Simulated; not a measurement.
# ZrS: the cost of one run

Computed with an electronic-structure code (DFT PBEsol, scalar-relativistic, plane waves, PAW, unless a step's input says otherwise).

The COD entry's cell or inner coordinates are ideal or old and differ from later refinements, so a difference from it is no clean test against experiment.

7 further runs of the same task are left out: 7 set aside as unsound or not needed.

## 1. The starting structure

The structure is cubic, space group Fm-3m (No. 225). The conventional cell has a = 5.250 Å, b = 5.250 Å, c = 5.250 Å, α = 90.00°, β = 90.00°, γ = 90.00°. Zr (site symmetry m-3m) has 6 S at 2.62 Å as nearest neighbours. Around S (site symmetry m-3m) lie 6 Zr at 2.62 Å.

Structure file:

```cif
data_structure
_symmetry_space_group_name_H-M 'Fm-3m'
_symmetry_Int_Tables_number 225
_cell_length_a 5.2500
_cell_length_b 5.2500
_cell_length_c 5.2500
_cell_angle_alpha 90.000
_cell_angle_beta 90.000
_cell_angle_gamma 90.000
_cell_volume 144.70
loop_
_atom_site_label
_atom_site_type_symbol
_atom_site_symmetry_multiplicity
_atom_site_Wyckoff_symbol
_atom_site_fract_x
_atom_site_fract_y
_atom_site_fract_z
_atom_site_occupancy
Zr1 Zr 4 a 0.00000 0.00000 0.00000 1
S1 S 4 b 0.50000 0.00000 0.00000 1
```

Source of the structure: the Crystallography Open Database.

## 10. Plan of the scan

The energy is mapped over two normal modes frozen in (zone-centre modes of the cell shown, which folds in the wave vector (0, 1/2, 1/2) of the primitive cell).

First coordinate, amplitude of mode 1 (154i cm⁻¹), largest displacement: 7 values from −0.414 Å. Second coordinate, amplitude of mode 2 (49i cm⁻¹), largest displacement: 7 values from −0.425 Å.

Nothing else is relaxed (the cell and all other modes fixed). Energies count from the relaxed high-symmetry cell. Points are written as (first, second).

Displacement patterns for an amplitude of 1 (Å):

```tsv
atom	x1	y1	z1	x2	y2	z2
Zr1	1.000	0.000	0.000	0.000	1.000	0.000
Zr2	-1.000	0.000	0.000	0.000	-1.000	0.000
S3	0.790	0.000	0.000	0.000	-0.835	0.000
S4	-0.790	0.000	0.000	0.000	0.835	0.000
```

(The set-up runs are not shown.)

## 11. The run at (−0.138 Å, −0.142 Å)

Input file input.yaml:

```yaml
crystal:
  lattice:
    - [0.0, -2.5833766824, -2.5833766824]
    - [0.0, 2.5833766824, -2.5833766824]
    - [5.1667533648, 0.0, 0.0]
  atoms:
    - { symbol: Zr, position: [0.5274253462, 0.4725746538, 0.4732907708] }
    - { symbol: Zr, position: [-0.0274253462, 1.0274253462, 0.0267092292] }
    - { symbol: S, position: [0.4771048539, 0.5228951461, -0.0210946001] }
    - { symbol: S, position: [0.0228951461, -0.0228951461, 0.5210946001] }
basis:
  ecutwfc: 420
kpoints:
  mp_grid: { grid: [12, 12, 10] }
hamiltonian:
  xc: pbesol
  pseudopotentials: { kind: paw, paw: { folder: soft_1 } }
scf:
  occupations: { method: gaussian, width: 0.15 }
output:
  forces: true
  stress: true
  eigenvalues: true
```

On the command line:

```sh
> dft run input.yaml --threads 2 --pin off --max-ram 4096MiB --backend cpu --events-out ev --progress --plain --runs-dir out
```

What time and memory should one allow on 2 threads of Arm Neoverse N1, shared host?

About 41 s, with a peak of 0.72 GiB.
